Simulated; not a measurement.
# IrW3: what a guessed cell relaxes into

The task: take a trial cell of IrW3 to zero force and stress, then test the end with a random kick.

Program: an electronic-structure code. Level of theory: DFT PBE, scalar-relativistic, plane waves, PAW. These are calculated values, not measurements.

**1. Starting point**

It takes space group P-6m2 (No. 187, hexagonal). The conventional cell has a = 2.874 Å, b = 2.874 Å, c = 8.638 Å, α = 90.00°, β = 90.00°, γ = 120.00°. Around Ir (site symmetry -6m2) lie 6 W at 2.77 Å and 6 Ir at 2.87 Å. W (site symmetry -6m2) is surrounded by 12 W at 2.68 to 2.87 Å. W (site symmetry 3m) is surrounded by 9 W at 2.68 to 2.87 Å and 3 Ir at 2.77 Å.

Structure file:

```xyz
4
Lattice="2.8736 0.0000 0.0000 -1.4368 2.4886 0.0000 0.0000 0.0000 8.6384" Properties=species:S:1:pos:R:3 pbc="T T T"
Ir    1.4368    0.8295    0.0000
W     1.4368    0.8295    4.3192
W     0.0000    1.6591    2.2183
W     0.0000    1.6591    6.4201
```

Recipe of the guess: species swapped into a database cell of Zn3Ag (P-6m2, No. 187), with W on the Zn sites and Ir on the Ag sites. The dimensions are guesses.

**2. The guess as it stands, on a coarse mesh**

Input file input.yaml:

```yaml
crystal:
  lattice:
    - [2.87360143, 0.0, 0.0]
    - [-1.43680071, 2.48861184, 0.0]
    - [0.0, 0.0, 8.63835187]
  atoms:
    - { symbol: Ir, position: [0.66666667, 0.33333333, 0.0] }
    - { symbol: W, position: [0.66666667, 0.33333333, 0.5] }
    - { symbol: W, position: [0.33333333, 0.66666667, 0.25679624] }
    - { symbol: W, position: [0.33333333, 0.66666667, 0.74320376] }
basis:
  ecutwfc: 420
kpoints:
  mp_grid: { grid: [6, 6, 2] }
hamiltonian:
  xc: pbe
scf:
  occupations: { method: gaussian, width: 0.1 }
  lower_state_search: "off"
output:
  forces: true
  stress: true
  eigenvalues: true
```

On the command line:

```bash
$ dft run input.yaml --threads 1 --pin off --max-ram 2560MiB --backend cpu --events-out ev --progress --plain --runs-dir out
```

The program printed, cut to the lines that bear on the results:

```text
[...]
SCF converged after 7 iterations
Free energy (F): -43088.348630 eV
[...]
E sigma→0 (E₀):  -43088.334918 eV
Entropy (-TS):   -0.027425 eV (-6.856 meV/atom)
Fermi energy:    22.863336 eV
[...]
--- Forces (eV/Å), atoms counted from 1 ---
  atom   1  Ir     0.00000000     0.00000000     0.00000000
  atom   2  W      0.00000000    -0.00000000     0.00000000
  atom   3  W      0.00000000     0.00000000    -1.77693392
  atom   4  W      0.00000000     0.00000000     1.77693392
[...]
--- Stress (GPa, compression-positive) ---
        6.920142       0.000000       0.000000
        0.000000       6.920142       0.000000
        0.000000       0.000000      17.229703
  P = ⅓ Tr σ = 10.3567 GPa (103.567 kbar)
--- Band table (eV; the first three rows and the last of 14) ---
[...]
```

Wall time 5.6 s (1 thread of Intel Xeon at 2.50GHz (Skylake/Cascade Lake), shared host); peak memory 0.33 GiB.

From the probe: pressure 10.4 GPa, largest force 1.78 eV/Å, gap on this mesh none (metal). A cheap, loose relaxation comes first.

**3. Coarse relaxation**

Changes to input.yaml since step 2:

```diff
@@ -23 +23,6 @@
   eigenvalues: true
+relax:
+  adjacent_minimum: "off"
+  f_tol: 0.04
+  max_steps: 70
+  cell: { stress_tol: 0.4 }
```

On the command line:

```bash
$ dft run input.yaml --threads 1 --pin off --max-ram 2560MiB --backend cpu --events-out ev --progress --plain --runs-dir out
```

The program printed:

```text
Warning: RAYON_NUM_THREADS=1 ignored (pool sized by the plan → 1); use --threads N
Engine: dft, x86_64-unknown-linux-gnu
Pseudopotentials: kind: paw
Pseudopotential: Ir, paw, valence charge 17, recommended cutoff 420 eV (normal), Ir.paw
Pseudopotential: W, paw, valence charge 14, recommended cutoff 420 eV (normal), W.paw
Functional definition: PBE
  parameter kappa = 0.804
  parameter beta = 0.06672455060314922
  exchange = pbe_x(kappa = kappa, mu = beta*pi^2/3)
  correlation = pbe_c(beta = beta)
Crystal: 4 atoms, lattice volume = 61.775 Å³
Basis set: ecut = 420 eV, 1217 PW (Γ), exchange–correlation on 40×40×120 points (8 copies of the dense FFT grid, shifted against one another)
Bands: 36, of which v1, the nominal top of the filled ones, is band 30 counted from 1 (29 counted from 0)
Symmetry: 12 space group operations
Space group: P-6m2 (ITA 187), of the structure as read, at distance tolerance 4.0e-5 Å
k-points: 14 of 72 (time reversal used)
Non-local potential: Ir, projectors of the file, l = 0: 3, l = 1: 2, l = 2: 2, l = 3: 1
Non-local potential: W, projectors of the file, l = 0: 3, l = 1: 2, l = 2: 2, l = 3: 1
PAW form: soft (Blöchl's): semilocal exchange-correlation on the pseudo side does not see the compensation charge
PAW one-centre angular grid: Ir, 590 points (default); XC on 64 Gauss nodes
PAW one-centre angular grid: W, 590 points (default); XC on 64 Gauss nodes
Initial density: superposition of atomic densities (neutral atoms: chi_scale 0, normalization atom), corrected by the library's trained network
Initial wavefunctions: pseudopotential atomic-orbital guess
Functional: x = pbe(κ = 0.804, μ = 0.2195149727645171), c = pbe(β = 0.06672455060314922)
SCF iter   1: F=—  HF=-43088.425142 eV  |F-HF|=—  |Δ(HF+E_count)|=         —  Δρ=2.14e-2  dr2=1.96e0  ethr=1.77e-3  ⟨swp⟩=5.0  Hψ=1738  notcnv=0
preconditioner: auto → Kerker (q_TF=auto, 2.707 Å⁻¹)  [metal: Δε(μ)=0.073 eV  Ē_g=5.376 eV  σ=0.100 eV  W_gap=0.39  n_scr=24 (ndim 8)  ℏωp=24.5 eV  f_vac=0.000  D(μ)=5.20/eV (n_scr^D=64)]
SCF iter   2: F=—  HF=-43088.371332 eV  |F-HF|=—  |Δ(HF+E_count)|=   5.38e-2  Δρ=1.10e-2  dr2=5.47e-1  ethr=1.77e-3  ⟨swp⟩=1.0  Hψ=616  notcnv=0  defer=1
SCF iter   3: F=—  HF=-43088.349434 eV  |F-HF|=—  |Δ(HF+E_count)|=   2.19e-2  Δρ=1.80e-3  dr2=9.62e-3  ethr=9.27e-4  ⟨swp⟩=1.1  Hψ=488  notcnv=0  defer=1
SCF iter   4: F=—  HF=-43088.348674 eV  |F-HF|=—  |Δ(HF+E_count)|=   7.59e-4  Δρ=3.62e-4  dr2=6.24e-4  ethr=1.63e-5  ⟨swp⟩=1.3  Hψ=504  notcnv=0  defer=1
SCF iter   5: F=—  HF=-43088.348643 eV  |F-HF|=—  |Δ(HF+E_count)|=   3.09e-5  Δρ=1.15e-4  dr2=1.76e-5  ethr=1.06e-6  ⟨swp⟩=1.4  Hψ=500  notcnv=0  defer=1
SCF iter   6: F=—  HF=-43088.348630 eV  |F-HF|=—  |Δ(HF+E_count)|=   1.29e-5  Δρ=2.69e-5  dr2=4.30e-7  ethr=2.98e-8  ⟨swp⟩=2.0  Hψ=677  notcnv=0  defer=7
SCF iter   7: F=-43088.348630 eV  HF=-43088.348630 eV  |F-HF|=8.16e-9  |Δ(HF+E_count)|=   3.25e-8  Δρ=5.14e-6  dr2=1.72e-8  ethr=1.69e-10  ⟨swp⟩=8.4  Hψ=1927  notcnv=0
SCF 1 converged in 7 iterations: F = -43088.348630 eV  dr2 = 1.72e-8
relax step   1: F+E_penalty+E_count = -43088.34863043 eV  Δ(F+E_penalty+E_count) = +0.000e0 eV  max|allowed force component| = 1.777e0 eV/Å  Δτ_max = 0.0000 Å  P = +10.357 GPa  Ω = 61.775 Å³  (7 SCF iters, dr2 threshold 1.00e-7 eV, accepted)
Crystal: 4 atoms, lattice volume = 67.065 Å³
Basis set: ecut = 420 eV, 1267 PW (Γ), exchange–correlation on 40×40×120 points (8 copies of the dense FFT grid, shifted against one another)
Initial density: handed on by an earlier stage of this run
Initial wavefunctions: those handed on with the density
SCF iter   1: F=—  HF=-43088.995098 eV  |F-HF|=—  |Δ(HF+E_count)|=         —  Δρ=3.54e-2  dr2=5.07e0  ethr=3.10e-3  ⟨swp⟩=6.9  Hψ=1780  notcnv=0
preconditioner: auto → Kerker (q_TF=auto, 2.671 Å⁻¹)  [metal: Δε(μ)=0.049 eV  Ē_g=5.139 eV  σ=0.100 eV  W_gap=0.27  n_scr=24 (ndim 8)  ℏωp=23.6 eV  f_vac=0.000  D(μ)=3.71/eV (n_scr^D=38)]
SCF iter   2: F=—  HF=-43088.822748 eV  |F-HF|=—  |Δ(HF+E_count)|=   1.72e-1  Δρ=2.06e-2  dr2=1.71e0  ethr=3.10e-3  ⟨swp⟩=1.3  Hψ=620  notcnv=0
SCF iter   3: F=—  HF=-43088.718903 eV  |F-HF|=—  |Δ(HF+E_count)|=   1.04e-1  Δρ=3.58e-3  dr2=6.48e-2  ethr=2.90e-3  ⟨swp⟩=2.4  Hψ=561  notcnv=0  defer=1
SCF iter   4: F=—  HF=-43088.716639 eV  |F-HF|=—  |Δ(HF+E_count)|=   2.26e-3  Δρ=1.41e-3  dr2=5.78e-3  ethr=1.10e-4  ⟨swp⟩=1.4  Hψ=594  notcnv=0  defer=11
SCF iter   5: F=—  HF=-43088.716103 eV  |F-HF|=—  |Δ(HF+E_count)|=   5.36e-4  Δρ=2.40e-4  dr2=2.78e-4  ethr=9.79e-6  ⟨swp⟩=1.7  Hψ=508  notcnv=0  defer=11
SCF iter   6: F=—  HF=-43088.716109 eV  |F-HF|=—  |Δ(HF+E_count)|=   5.54e-6  Δρ=8.16e-5  dr2=1.47e-5  ethr=4.72e-7  ⟨swp⟩=1.7  Hψ=544  notcnv=0  defer=14
SCF iter   7: F=-43088.716107 eV  HF=-43088.716108 eV  |F-HF|=2.44e-7  |Δ(HF+E_count)|=   1.05e-6  Δρ=1.70e-5  dr2=3.18e-7  ethr=6.78e-10  ⟨swp⟩=8.7  Hψ=2305  notcnv=0
SCF 2 converged in 7 iterations: F = -43088.716107 eV  dr2 = 3.18e-7
relax step   2: F+E_penalty+E_count = -43088.71610745 eV  Δ(F+E_penalty+E_count) = -3.675e-1 eV  max|allowed force component| = 6.199e-1 eV/Å  Δτ_max = 0.1851 Å  P = -12.805 GPa  Ω = 67.065 Å³  energy of the carried Pulay correction = -2.310e-3 eV  (7 SCF iters, dr2 threshold 4.00e-7 eV, accepted)
Crystal: 4 atoms, lattice volume = 65.555 Å³
Basis set: ecut = 420 eV, 1279 PW (Γ), exchange–correlation on 40×40×120 points (8 copies of the dense FFT grid, shifted against one another)
iter 1 solved again at ethr=7.18e-5 eV; its pass at ethr=3.10e-3 eV (dr2=4.24e-2 eV) is discarded
SCF iter   1: F=—  HF=-43089.095916 eV  |F-HF|=—  |Δ(HF+E_count)|=         —  Δρ=8.19e-3  dr2=4.42e-2  ethr=7.18e-5  ⟨swp⟩=1.4  Hψ=2496  notcnv=0
preconditioner: auto → Kerker (q_TF=auto, 2.681 Å⁻¹)  [metal: Δε(μ)=0.079 eV  Ē_g=5.198 eV  σ=0.100 eV  W_gap=0.42  n_scr=24 (ndim 8)  ℏωp=23.8 eV  f_vac=0.000  D(μ)=5.12/eV (n_scr^D=64)]
SCF iter   2: F=—  HF=-43089.088643 eV  |F-HF|=—  |Δ(HF+E_count)|=   7.27e-3  Δρ=4.70e-3  dr2=1.72e-2  ethr=7.18e-5  ⟨swp⟩=1.0  Hψ=504  notcnv=0
preconditioner: auto → Resta (q_TF=auto, 2.681 Å⁻¹)  ε∞=22.0  [insulator: Δε(μ)=0.101 eV  Ē_g=5.194 eV  σ=0.100 eV  W_gap=0.51  n_scr=24 (ndim 8)  ℏωp=23.8 eV  f_vac=0.000  D(μ)=5.16/eV (n_scr^D=64)  ε∞_Penn≈22.0]
SCF iter   3: F=—  HF=-43089.084540 eV  |F-HF|=—  |Δ(HF+E_count)|=   4.10e-3  Δρ=5.20e-4  dr2=3.52e-4  ethr=2.92e-5  ⟨swp⟩=2.1  Hψ=613  notcnv=0
SCF iter   4: F=—  HF=-43089.084595 eV  |F-HF|=—  |Δ(HF+E_count)|=   5.47e-5  Δρ=7.89e-5  dr2=6.37e-6  ethr=5.96e-7  ⟨swp⟩=2.1  Hψ=651  notcnv=0
iter 5 did not close the SCF: its close was put off for the readings that it lacked (scf_convergence_deferred on its scf_iter line)
SCF iter   5: F=-43089.084595 eV  HF=-43089.084595 eV  |F-HF|=6.65e-8  |Δ(HF+E_count)|=   1.27e-7  Δρ=1.45e-5  dr2=1.51e-7  ethr=1.08e-8  ⟨swp⟩=2.0  Hψ=669  notcnv=0
SCF iter   6: F=-43089.084595 eV  HF=-43089.084595 eV  |F-HF|=1.30e-9  |Δ(HF+E_count)|=   9.82e-9  Δρ=2.49e-6  dr2=3.78e-9  ethr=2.56e-10  ⟨swp⟩=3.4  Hψ=1758  notcnv=0
SCF 3 converged in 6 iterations: F = -43089.084595 eV  dr2 = 3.78e-9
relax step   3: F+E_penalty+E_count = -43089.08459507 eV  Δ(F+E_penalty+E_count) = -3.685e-1 eV  max|allowed force component| = 5.364e-1 eV/Å  Δτ_max = 0.0017 Å  P = -8.244 GPa  Ω = 65.555 Å³  energy of the carried Pulay correction = -1.670e-3 eV  (6 SCF iters, dr2 threshold 4.00e-7 eV, accepted)
[... 12 lines left out ...]
relax step   4: F+E_penalty+E_count = -43089.15570939 eV  Δ(F+E_penalty+E_count) = -7.111e-2 eV  max|allowed force component| = 6.047e-1 eV/Å  Δτ_max = 0.0511 Å  P = +5.820 GPa  Ω = 62.342 Å³  energy of the carried Pulay correction = -2.568e-4 eV  (6 SCF iters, dr2 threshold 4.00e-7 eV, accepted)
[... 11 lines left out ...]
relax step   5: F+E_penalty+E_count = -43089.20290699 eV  Δ(F+E_penalty+E_count) = -4.720e-2 eV  max|allowed force component| = 1.259e-1 eV/Å  Δτ_max = 0.0334 Å  P = -0.473 GPa  Ω = 63.676 Å³  energy of the carried Pulay correction = -8.522e-4 eV  (6 SCF iters, dr2 threshold 4.00e-7 eV, accepted)
[... 11 lines left out ...]
relax step   6: F+E_penalty+E_count = -43089.20338832 eV  Δ(F+E_penalty+E_count) = -4.813e-4 eV  max|allowed force component| = 9.056e-2 eV/Å  Δτ_max = 0.0096 Å  P = -0.571 GPa  Ω = 63.653 Å³  energy of the carried Pulay correction = -8.421e-4 eV  (6 SCF iters, dr2 threshold 4.00e-7 eV, accepted)
[... 12 lines left out ...]
relax step   7: F+E_penalty+E_count = -43089.20397897 eV  Δ(F+E_penalty+E_count) = -5.906e-4 eV  max|allowed force component| = 4.395e-4 eV/Å  Δτ_max = 0.0037 Å  P = -0.011 GPa  Ω = 63.552 Å³  energy of the carried Pulay correction = -7.975e-4 eV  (6 SCF iters, dr2 threshold 4.00e-7 eV, accepted)
Basis set: ecut = 420 eV, 1267 PW (Γ), exchange–correlation on 40×40×128 points (8 copies of the dense FFT grid, shifted against one another)
Initial wavefunctions: pseudopotential atomic-orbital guess (no wavefunctions were taken with the density)
iter 1 solved again at ethr=5.58e-8 eV; its pass at ethr=3.10e-3 eV (dr2=3.29e-5 eV) is discarded
SCF iter   1: F=—  HF=-43089.205162 eV  |F-HF|=—  |Δ(HF+E_count)|=         —  Δρ=3.69e-4  dr2=4.14e-6  ethr=5.58e-8  ⟨swp⟩=3.9  Hψ=2966  notcnv=0
SCF iter   2: F=—  HF=-43089.205206 eV  |F-HF|=—  |Δ(HF+E_count)|=   4.41e-5  Δρ=1.90e-4  dr2=1.11e-6  ethr=7.02e-9  ⟨swp⟩=1.1  Hψ=508  notcnv=0
SCF iter   3: F=—  HF=-43089.205229 eV  |F-HF|=—  |Δ(HF+E_count)|=   2.29e-5  Δρ=5.10e-6  dr2=3.87e-9  ethr=1.88e-9  ⟨swp⟩=2.7  Hψ=867  notcnv=0
iter 4 did not close the SCF: its close was put off for the readings that it lacked (scf_convergence_deferred on its scf_iter line)
SCF iter   4: F=-43089.205229 eV  HF=-43089.205229 eV  |F-HF|=1.46e-10  |Δ(HF+E_count)|=   1.94e-9  Δρ=7.59e-7  dr2=1.36e-10  ethr=6.56e-12  ⟨swp⟩=2.1  Hψ=791  notcnv=0
iter 5 did not close the SCF: its close was put off for the readings that it lacked (scf_convergence_deferred on its scf_iter line)
SCF iter   5: F=-43089.205229 eV  HF=-43089.205229 eV  |F-HF|=7.28e-12  |Δ(HF+E_count)|=  1.75e-10  Δρ=9.44e-8  dr2=8.20e-12  ethr=1.00e-12  ⟨swp⟩=1.0  Hψ=504  notcnv=0
SCF iter   6: F=-43089.205229 eV  HF=-43089.205229 eV  |F-HF|=0.00e0  |Δ(HF+E_count)|=  7.28e-12  Δρ=1.63e-8  dr2=4.77e-13  ethr=1.00e-12  ⟨swp⟩=1.7  Hψ=1106  notcnv=0
SCF 8 converged in 6 iterations: F = -43089.205229 eV  dr2 = 4.77e-13
relax step   8: F+E_penalty+E_count = -43089.20522937 eV  Δ(F+E_penalty+E_count) = -1.250e-3 eV  max|allowed force component| = 8.036e-4 eV/Å  Δτ_max = 0.0000 Å  P = +0.007 GPa  Ω = 63.552 Å³  stress off target by 3.65e-2 GPa  SCF on the basis re-selected at this cell (its energy is not comparable with the rows above)  (6 SCF iters)
basis re-selected at this cell: Δ(F+E_penalty+E_count) = -1.250e-3 eV, ΔP = +0.018 GPa vs the last step (what re-selecting the basis moved, of the pressure what is left beyond the Pulay correction that the steps carried, after the strain that the cell walked since its last selection, with what the two solves' SCF thresholds leave and, on support functions, any second-order correction that the steps lacked; it is no measure of the basis error at this ecutwfc). The dense FFT grid was sized anew with the basis: this SCF ran on 20×20×64 points, the steps before it on 20×20×60, so part of this shift can come from that change (see relax.cell in the input reference). This SCF's stress stands 3.65e-2 GPa from its target on what of the cell is left free (relax.cell.stress_tol is 4.00e-1 GPa) and its largest allowed force component is 8.04e-4 eV/Å (relax.f_tol is 4.00e-2 eV/Å): within both
SCF converged after 6 iterations
Free energy (F): -43089.205229 eV
Harris-Foulkes:  -43089.205229 eV  (|F-HF|=0.00e0)
Internal energy: -43089.184256 eV  (E = F + TS)
E sigma→0 (E₀):  -43089.194742 eV
Entropy (-TS):   -0.020974 eV (-5.243 meV/atom)
Fermi energy:    22.127483 eV
--- Per-component energies (eV) ---
  E_band       = -380.017877
  E_kinetic    = 1969.782356
  E_local      = -3324.614441  (includes V_loc(G=0)·N_el)
  E_nonlocal   = 73.694989
  E_hartree    = 1261.190621
  E_xc         = -1067.772370
  E_vxc        = -1015.149345  (∫ρ·V_xc dr)
  E_paw        = -34910.343535  (= ΣΔE_a)
  E_vpaw       = -606.112551  (= ΣTr[D̂ρ^β])
  E_aug_tail   = -0.000114  (compensation charges beyond the density's cutoff)
  E_ewald      = -7091.121762
  E_smearing   = -0.020974  (= −TS)
  E_closure    = 0.000000  (closes the sum)
  Σ components = -43089.205229   (vs F -43089.205229, Δ=0.00e0)
--- Forces (eV/Å), atoms counted from 1 ---
  atom   1  Ir     0.00000000     0.00000000     0.00000000
  atom   2  W      0.00000000     0.00000000     0.00000000
  atom   3  W     -0.00000000    -0.00000000    -0.00080360
  atom   4  W     -0.00000000    -0.00000000     0.00080360
  max |Σ_I F_I| component: 0.00e0 eV/Å
--- Stress (GPa, compression-positive) ---
       -0.007359       0.000000       0.000000
       -0.000000      -0.007359       0.000000
        0.000000       0.000000       0.036548
  P = ⅓ Tr σ = 0.0073 GPa (0.073 kbar)
--- Band table (eV; the first three rows and the last of 14) ---
  k-point 0: bands = ["-70.1309", "-51.5477", "-51.5289", "-51.4953", "-27.0629", "-26.7675", "-26.7675", "-16.1645", "-15.8834", "-15.5265", "-15.2432", "-15.2432", "-15.2206", "-15.2206", "-15.1701", "-15.1701", "12.6613", "14.7565", "15.0748", "15.9444", "19.1853", "19.1853", "19.3631", "20.2520", "20.5298", "20.5298", "20.6050", "21.7258", "21.7258", "22.1812", "22.1812", "22.3327", "22.4411", "22.4411", "24.8198", "24.8198"]
  k-point 1: bands = ["-70.1309", "-51.5478", "-51.5287", "-51.4954", "-27.0629", "-26.7674", "-26.7674", "-16.1768", "-15.8590", "-15.5387", "-15.2435", "-15.2435", "-15.2201", "-15.2201", "-15.1702", "-15.1702", "13.0040", "13.7607", "15.5263", "16.1544", "19.1841", "19.1841", "19.6881", "20.4208", "20.5165", "20.5165", "20.8439", "21.3455", "21.8470", "21.8470", "21.9514", "21.9514", "22.6556", "22.6556", "24.5295", "24.5295"]
  k-point 2: bands = ["-70.1238", "-51.5222", "-51.5062", "-51.4755", "-27.0472", "-26.8800", "-26.7948", "-16.0968", "-15.8589", "-15.5703", "-15.5110", "-15.4444", "-15.4312", "-15.3139", "-15.2838", "-15.2249", "13.6825", "15.6835", "15.9716", "16.7844", "18.6056", "19.1258", "19.1693", "19.9429", "20.2357", "20.5084", "20.6419", "21.1007", "21.2217", "21.8987", "22.0690", "22.7078", "22.8317", "23.1588", "24.6199", "24.8289"]
  k-point 13: bands = ["-70.0985", "-51.4261", "-51.4261", "-51.4123", "-27.0809", "-27.0757", "-26.9919", "-16.0370", "-16.0240", "-16.0152", "-15.9560", "-15.9543", "-15.8570", "-15.6904", "-15.6084", "-15.5874", "17.2049", "17.6238", "17.7561", "17.8748", "18.0725", "18.8844", "19.0175", "19.7306", "19.9952", "20.3834", "20.6059", "20.7145", "21.8618", "22.3671", "23.8078", "23.8461", "23.9922", "25.6433", "25.6510", "25.9826"]
--- Relaxed structure (7 steps of the walk, 7 accepted, 1 SCFs on fresh bases) ---
  F+E_penalty+E_count = -43089.20522937 eV   max|allowed force component| = 8.036e-4 eV/Å   (the final SCF, on the basis selected at the relaxed cell)
  cell:  # Å, volume = 63.5520 Å³
    - [2.7973901963729184, -2.81019120659536e-9, 0.0]
    - [-1.398695095752762, 2.4226109757615824, 0.0]
    - [0.0, 0.0, 9.377623347584464]
  atoms:
    - { symbol: Ir, position: [0.6666666666666665, 0.3333333333333334, 0.0] }
    - { symbol: W, position: [0.6666666666666665, 0.3333333333333334, 0.5] }
    - { symbol: W, position: [0.3333333333333333, 0.6666666666666666, 0.23790821610105564] }
    - { symbol: W, position: [0.3333333333333333, 0.6666666666666666, 0.7620917838989443] }
```

Wall time 46 s (1 thread of Intel Xeon at 2.50GHz (Skylake/Cascade Lake), shared host); peak memory 0.35 GiB.

The steps of the relaxation:

| step | energy from step 1 (eV/cell) | largest force component (eV/Å) | pressure (GPa) | volume (Å³) |
| --- | --- | --- | --- | --- |
| 1 | 0.0000 | 1.7769 | 10.36 | 61.78 |
| 2 | -0.3675 | 0.6199 | -12.81 | 67.07 |
| 3 | -0.7360 | 0.5364 | -8.24 | 65.55 |
| 4 | -0.8071 | 0.6047 | 5.82 | 62.34 |
| 5 | -0.8543 | 0.1259 | -0.47 | 63.68 |
| 6 | -0.8548 | 0.0906 | -0.57 | 63.65 |
| 7 | -0.8553 | 0.0004 | -0.01 | 63.55 |
| 8 | -0.8566 | 0.0008 | 0.01 | 63.55 |

Step 1 is the start. Step 8 repeats the geometry before it on a plane-wave basis chosen anew for that cell, so its energy need not be comparable with the rows above.

|  | before | after | change |
| --- | --- | --- | --- |
| a (Å) | 2.874 | 2.797 | -2.7 % |
| b (Å) | 2.874 | 2.797 | -2.7 % |
| c (Å) | 8.638 | 9.378 | +8.6 % |
| volume (Å³/atom) | 15.44 | 15.89 | +2.9 % |
| shortest distance (Å) | 2.677 | 2.754 | +2.9 % |
| space group (0.01 Å) | P-6m2 | P-6m2 | same |

Forces and stress were held to the start's 12 operations: a distortion of lower symmetry was not tested.

**4. Spin check on a coarse mesh**

Input file input.yaml:

```yaml
crystal:
  lattice:
    - [2.7973901964, 0.0, 0.0]
    - [-1.3986950982, 2.4226109744, 0.0]
    - [0.0, 0.0, 9.3776233476]
  atoms:
    - { symbol: Ir, position: [0.6666666667, 0.3333333333, 0.0], spin: 1.0 }
    - { symbol: W, position: [0.6666666667, 0.3333333333, 0.5] }
    - { symbol: W, position: [0.3333333333, 0.6666666667, 0.2379082161] }
    - { symbol: W, position: [0.3333333333, 0.6666666667, 0.7620917839] }
basis:
  ecutwfc: 420
kpoints:
  mp_grid: { grid: [6, 6, 2] }
hamiltonian:
  xc: pbe
scf:
  occupations: { method: gaussian, width: 0.1 }
  lower_state_search: "off"
output:
  forces: true
  stress: true
  eigenvalues: true
  populations: true
magnetization:
  spin_polarized: true
```

On the command line:

```bash
$ dft run input.yaml --threads 1 --pin off --max-ram 2560MiB --backend cpu --events-out ev --progress --plain --runs-dir out
```

The program printed, cut to the lines that bear on the results:

```text
[...]
SCF converged after 14 iterations
Magnetization: 0.0000 μB (29.5000 up, 29.5000 down)
Absolute magnetization: 0.0000 μB (∫|ρ↑−ρ↓|, with the PAW one-centre terms)
Spin contamination: 0.0000 ħ² per cell (⟨S²⟩ above its minimum at these occupations)
[...]
       -0.007396       0.000000       0.000000
        0.000000      -0.007396       0.000000
        0.000000       0.000000       0.036415
  P = ⅓ Tr σ = 0.0072 GPa (0.072 kbar)
--- Band table (eV; the first three rows and the last of 28) ---
[...]
--- Löwdin populations: 4 sites ---
  site symbol       q [e]    m [muB]
     0     Ir     16.7716     0.0000
     1      W     13.8485     0.0000
     2      W     13.9049     0.0000
     3      W     13.9049     0.0000
  spilling = 0.009663 (of n_electrons = 59.000000)
```

Run time: 18 s. Hardware: 1 thread of Intel Xeon at 2.50GHz (Skylake/Cascade Lake), shared host; peak memory 0.36 GiB.

Per atom:

```tsv
atom	Löwdin electrons
Ir1	16.77
W2	13.85
W3	13.90
W4	13.90
```

The Löwdin counts miss 0.57 of the 59 electrons, which the atomic orbitals do not span, so they are no charges.

The same cell is solved with trial moments on Ir. The largest site moment that stays is 0.00 μB and the cell's total 0.00 μB. The workflow keeps spin only above 0.25 μB on a site, so the next run goes without spin.

(Continued in part 2 of 3.)
